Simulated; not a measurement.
**The cluster Cs₄H₃ (doublet): single points with varied inputs**

How do the results and run time of the cluster Cs₄H₃ (doublet) respond when the settings are drawn wide?

Method: the settings change from run to run; program: unnamed code, Gaussian basis.

## (1) The molecule

The structure was relaxed beforehand with PBE0-D4 in a triple-zeta def2 set. Cs takes a core potential in def2 sets; no spin-orbit term is included.

7 atoms, charge 0, spin multiplicity 2.

Atoms are counted from 1 here; the program's logs count them from 0.

Bond lengths: Cs1–Cs2 5.502 Å, Cs1–Cs3 4.380 Å, Cs1–H5 2.662 Å, Cs1–H6 2.787 Å, Cs2–Cs3 4.443 Å, Cs2–Cs4 4.605 Å, Cs2–H6 2.787 Å, Cs2–H7 2.817 Å, Cs3–Cs4 5.531 Å, Cs3–H5 2.829 Å, Cs3–H6 3.048 Å, Cs3–H7 2.935 Å, Cs4–H7 2.807 Å. Angles: Cs2–Cs1–Cs3 51.9°, Cs2–Cs1–H5 90.0°, Cs2–Cs1–H6 9.2°, Cs3–Cs1–H5 38.4°, Cs3–Cs1–H6 43.7°, H5–Cs1–H6 82.0°, Cs1–Cs2–Cs3 50.9°, Cs1–Cs2–Cs4 125.7°, Cs1–Cs2–H6 9.2°, Cs1–Cs2–H7 90.9°, Cs3–Cs2–Cs4 75.3°, Cs3–Cs2–H6 42.6°, Cs3–Cs2–H7 40.4°, Cs4–Cs2–H6 118.0°, Cs4–Cs2–H7 35.0°, H6–Cs2–H7 83.0°, Cs1–Cs3–Cs2 77.1°, Cs1–Cs3–Cs4 130.2° and more.

## (2) HF/def2-mTZVP

This run has multiplicity 4, atoms shaken by 0.08 Å, density fitting with def2-universal-jkfit, a point charge of 1.00 e beside it, the search for lower states set to off.

Input file in.yaml:

```yaml
crystal:
  periodic: [false, false, false]
  atoms:
    - {symbol: Cs, position_ang: [-1.274778, 3.574398, -0.510964]}
    - {symbol: Cs, position_ang: [1.444154, -0.730278, -2.105335]}
    - {symbol: Cs, position_ang: [-1.075921, -0.229097, 1.538929]}
    - {symbol: Cs, position_ang: [2.277266, -4.525309, 0.485009]}
    - {symbol: H, position_ang: [-1.967225, 2.555795, 1.619986]}
    - {symbol: H, position_ang: [-0.240840, 1.180507, -1.086415]}
    - {symbol: H, position_ang: [0.814024, -1.974100, 0.307689]}
basis:
  gaussian: {orbitals: def2-mTZVP, fitting: {mean_field: def2-universal-jkfit}, point_charges: [{charge: 1.00, position_ang: [6.778, 0.051, 0.185]}]}
magnetization: {spin_polarized: true, initial_magnetization: 3}
hamiltonian: {xc: {name: HF}}
scf: {lower_state_search: off}
output: {forces: true}
```

On the command line:

```bash
> dft run in.yaml --threads 4 --pin off --events-out ev --progress --plain --max-ram 3916MiB
```

Standard output:

```text
Functional definition: HF
  name "HF"
  cite "Fock, Z. Phys. 61, 126 (1930) doi:10.1007/BF01340294"
  parent pbe
  exchange = exact_x
  correlation = 0
these checks for a lower state are left out or cut short: stability, starts, cluster_reference, orbital_swaps, neighbouring_geometries, increment
574 factors; integrals over basis functions are off by at most 8.9e-1 eV
mean field evaluation 1: about -2204.2796 eV, gradient 1.3e1 eV
mean field evaluation 2: about -2206.0646 eV, gradient 5.0e0 eV
mean field evaluation 4: about -2206.4967 eV, gradient 8.0e-1 eV
mean field evaluation 8: about -2206.5921 eV, gradient 1.5e-1 eV
mean field evaluation 16: about -2206.7030 eV, gradient 2.3e-1 eV
mean field -2206.70512167 eV, -81.0949174630 hartree, gradient 1.2e-6 eV, S^2 3.751716; 0 other end points of the search recorded, 0 dependent functions left out
the calculation of the forces begins
reference -2206.70512167 eV, -81.0949174630 hartree; 21, 18 occupied and 104, 107 virtual orbitals, 574 factors
Total energy: -2206.70512167 eV, -81.0949174630 hartree
Atom 0 at    -1.274778     3.574398    -0.510964 Å, force     0.241661     0.909987    -1.102637 eV/Å
Atom 1 at     1.444154    -0.730278    -2.105335 Å, force     1.054076     0.102257    -0.022115 eV/Å
Atom 2 at    -1.075921    -0.229097     1.538929 Å, force     0.280107    -0.682819     0.005472 eV/Å
Atom 3 at     2.277266    -4.525309     0.485009 Å, force     0.109460    -0.093178     0.075559 eV/Å
Atom 4 at    -1.967225     2.555795     1.619986 Å, force    -0.356298    -0.173900     0.870530 eV/Å
Atom 5 at    -0.240840     1.180507    -1.086415 Å, force    -0.317217     0.110673     0.269665 eV/Å
Atom 6 at     0.814024    -1.974100     0.307689 Å, force    -0.238089    -0.004550     0.237419 eV/Å
Dipole moment:    -6.732880     2.964255     0.540480 e Å
Checks for a lower state left out: stability, starts, cluster_reference, orbital_swaps, neighbouring_geometries, increment
```

Wall time 0.95 s (4 threads of Arm Neoverse V2, shared host).

Largest force 1.450 eV/Å, dipole 35.43 D, ⟨S²⟩ 3.752.

## (3) r2SCAN50/def2-mTZVP

Set apart from the defaults: the search for lower states set to off.

Input file in.yaml:

```yaml
crystal:
  periodic: [false, false, false]
  atoms:
    - {symbol: Cs, position_ang: [-1.335434, 3.700994, -0.649749]}
    - {symbol: Cs, position_ang: [1.502010, -0.776486, -2.122339]}
    - {symbol: Cs, position_ang: [-1.052419, -0.129936, 1.455318]}
    - {symbol: Cs, position_ang: [2.203660, -4.497436, 0.497606]}
    - {symbol: H, position_ang: [-1.987257, 2.532531, 1.651185]}
    - {symbol: H, position_ang: [-0.195885, 1.206699, -1.147023]}
    - {symbol: H, position_ang: [0.865325, -2.036367, 0.315012]}
basis:
  gaussian: {orbitals: def2-mTZVP}
magnetization: {spin_polarized: true, initial_magnetization: 1}
hamiltonian: {xc: {name: r2SCAN50}}
scf: {lower_state_search: off}
output: {forces: true}
```

Launched as before.

Standard output:

```text
Functional definition: r2SCAN50
  name "r2SCAN50"
  cite "Bursch, Neugebauer, Ehlert & Grimme, J. Chem. Phys. 156, 134105 (2022) doi:10.1063/5.0086040"
  cite "Furness, Kaplan, Ning, Perdew & Sun, J. Phys. Chem. Lett. 11, 8208 (2020) doi:10.1021/acs.jpclett.0c02405"
  cite "Furness, Kaplan, Ning, Perdew & Sun, J. Phys. Chem. Lett. 11, 9248 (2020) doi:10.1021/acs.jpclett.0c03077"
  parent r2scan
  parameter a = 0.5
  parameter k0 = 0.174
  parameter k1 = 0.065
  parameter a1 = 4.9479
  exchange = (1 - a)*r2scan_x(k0 = k0, k1 = k1, a1 = a1) + a*exact_x
  correlation = r2scan_c
these checks for a lower state are left out or cut short: stability, starts, cluster_reference, orbital_swaps, neighbouring_geometries, increment
1215 factors; integrals over basis functions are off by at most 3.4e-4 eV
mean field evaluation 1: about -2234.8439 eV, gradient 1.7e1 eV
mean field evaluation 2: about -2237.0962 eV, gradient 1.2e1 eV
mean field evaluation 4: about -2238.2722 eV, gradient 3.9e-1 eV
mean field evaluation 8: about -2238.5680 eV, gradient 1.0e-1 eV
mean field evaluation 16: about -2238.5687 eV, gradient 1.1e-3 eV
mean field -2238.56867795 eV, -82.2658815583 hartree, gradient 5.0e-6 eV, S^2 0.750620; 0 other end points of the search recorded, 0 dependent functions left out
the calculation of the forces begins
reference -2238.56873526 eV, -82.2658836645 hartree; 20, 19 occupied and 105, 106 virtual orbitals, 1215 factors
Total energy: -2238.56873526 eV, -82.2658836645 hartree
Atom 0 at    -1.335434     3.700994    -0.649749 Å, force    -0.000155     0.059640    -0.040532 eV/Å
Atom 1 at     1.502010    -0.776486    -2.122339 Å, force     0.013730    -0.008515    -0.016012 eV/Å
Atom 2 at    -1.052419    -0.129936     1.455318 Å, force     0.000184    -0.030845     0.018047 eV/Å
Atom 3 at     2.203660    -4.497436     0.497606 Å, force     0.023566    -0.041233     0.004920 eV/Å
Atom 4 at    -1.987257     2.532531     1.651185 Å, force    -0.032628     0.010097     0.060818 eV/Å
Atom 5 at    -0.195885     1.206699    -1.147023 Å, force     0.006554     0.007115    -0.038187 eV/Å
Atom 6 at     0.865325    -2.036367     0.315012 Å, force    -0.011250     0.003741     0.010947 eV/Å
Dipole moment:    -0.381317     1.133322    -0.611003 e Å
Checks for a lower state left out: stability, starts, cluster_reference, orbital_swaps, neighbouring_geometries, increment
```

It took 11 s on 4 threads of Arm Neoverse V2, shared host.

Largest force 0.072 eV/Å, dipole 6.45 D, ⟨S²⟩ 0.751.

## (4) RPA/def2-mTZVPP

in.yaml, as its differences from that of step 3:

```diff
@@ -11,6 +11,6 @@
 basis:
-  gaussian: {orbitals: def2-mTZVP}
+  gaussian: {orbitals: def2-mTZVPP}
 magnetization: {spin_polarized: true, initial_magnetization: 1}
-hamiltonian: {xc: {name: r2SCAN50}}
-scf: {lower_state_search: off}
-output: {forces: true}
+hamiltonian: {xc: {name: HF}}
+correlation: {method: rpa}
+scf: {omitted_lower_state_checks: [starts]}
```

Launched as before.

Standard output:

```text
Functional definition: HF
  name "HF"
  cite "Fock, Z. Phys. 61, 126 (1930) doi:10.1007/BF01340294"
  parent pbe
  exchange = exact_x
  correlation = 0
these checks for a lower state are left out or cut short: starts
1245 factors; integrals over basis functions are off by at most 2.5e-4 eV
mean field evaluation 1: about -2204.1424 eV, gradient 1.4e1 eV
mean field evaluation 2: about -2204.4337 eV, gradient 1.4e1 eV
mean field evaluation 4: about -2206.9533 eV, gradient 1.2e0 eV
mean field evaluation 8: about -2207.0834 eV, gradient 3.3e-1 eV
mean field evaluation 16: about -2207.0969 eV, gradient 1.6e-5 eV
mean field -2207.09690973 eV, -81.1093154085 hartree, gradient 1.8e-6 eV, S^2 0.750614; 0 other end points of the search recorded, 0 dependent functions left out
reference -2207.09690973 eV, -81.1093154085 hartree; 20, 19 occupied and 111, 112 virtual orbitals, 1245 factors
Total energy: -2221.68808090 eV, -81.6455310587 hartree
Checks for a lower state left out: starts
```

Wall time 2.8 s (4 threads of Arm Neoverse V2, shared host).

⟨S²⟩ 0.751.

## (5) r2SCANh/def2-SVP

Options: charge +1, multiplicity 1, D3(BJ) with three-body dispersion, the search for lower states set to light.

in.yaml, as its differences from that of step 4:

```diff
@@ -11,6 +11,5 @@
 basis:
-  gaussian: {orbitals: def2-mTZVPP}
-magnetization: {spin_polarized: true, initial_magnetization: 1}
-hamiltonian: {xc: {name: HF}}
-correlation: {method: rpa}
-scf: {omitted_lower_state_checks: [starts]}
+  gaussian: {orbitals: def2-SVP}
+total_charge: 1
+hamiltonian: {xc: {name: r2SCANh}, dispersion: d3bjatm}
+scf: {lower_state_search: light}
```

The command is unchanged.

Standard output:

```text
Functional definition: r2SCANh
  name "r2SCANh"
  cite "Bursch, Neugebauer, Ehlert & Grimme, J. Chem. Phys. 156, 134105 (2022) doi:10.1063/5.0086040"
  cite "Furness, Kaplan, Ning, Perdew & Sun, J. Phys. Chem. Lett. 11, 8208 (2020) doi:10.1021/acs.jpclett.0c02405"
  cite "Furness, Kaplan, Ning, Perdew & Sun, J. Phys. Chem. Lett. 11, 9248 (2020) doi:10.1021/acs.jpclett.0c03077"
  parent r2scan
  parameter a = 0.1
  parameter k0 = 0.174
  parameter k1 = 0.065
  parameter a1 = 4.9479
  exchange = (1 - a)*r2scan_x(k0 = k0, k1 = k1, a1 = a1) + a*exact_x
  correlation = r2scan_c
1190 factors; their error is unknown
mean field evaluation 1: about -2232.1621 eV, gradient 3.3e1 eV
mean field evaluation 2: about -2197.1564 eV, gradient 5.7e1 eV
mean field evaluation 4: about -2238.0376 eV, gradient 4.1e0 eV
mean field evaluation 8: about -2238.1576 eV, gradient 3.9e-2 eV
mean field evaluation 16: about -2238.1599 eV, gradient 1.7e-5 eV
mean field -2238.15990983 eV, -82.2508596068 hartree, gradient 1.7e-5 eV, S^2 0.000000; 0 other end points of the search recorded, 0 dependent functions left out
reference -2238.15996108 eV, -82.2508614904 hartree; 19, 19 occupied and 92, 92 virtual orbitals, 1190 factors
Total energy: -2238.20438156 eV, -82.2524939130 hartree
```

Run time: 4.7 s. Hardware: 4 threads of Arm Neoverse V2, shared host.

## (6) All runs side by side

```csv
level,charge,multiplicity,geometry,functions,energy (eV),time
HF/def2-mTZVP,0,4,"shaken, point charge",125,-2206.705,0.95 s
r2SCAN50/def2-mTZVP,0,2,relaxed,125,-2238.569,11 s
RPA/def2-mTZVPP,0,2,relaxed,131,-2221.688,2.8 s
r2SCANh/def2-SVP,1,1,relaxed,111,-2238.204,4.7 s
```

## (7) Outcome

```
                                         quantity                      value
                                             runs                          4
                                         quickest      HF/def2-mTZVP, 0.95 s
                                          slowest  r2SCAN50/def2-mTZVP, 11 s
spread of total energies, same state and geometry                    16.9 eV
```

In words: Run time spans a factor of 11, from HF/def2-mTZVP to r2SCAN50/def2-mTZVP. The jobs differ in tasks and options as well as level. Total energies at one charge and spin differ by 17 eV between levels, so only differences within one level mean anything. At the PBE0-D4/def2-TZVP geometry and in the same state, the sound runs without point charges leave forces up to 0.07 eV/Å (r2SCAN50/def2-mTZVP).
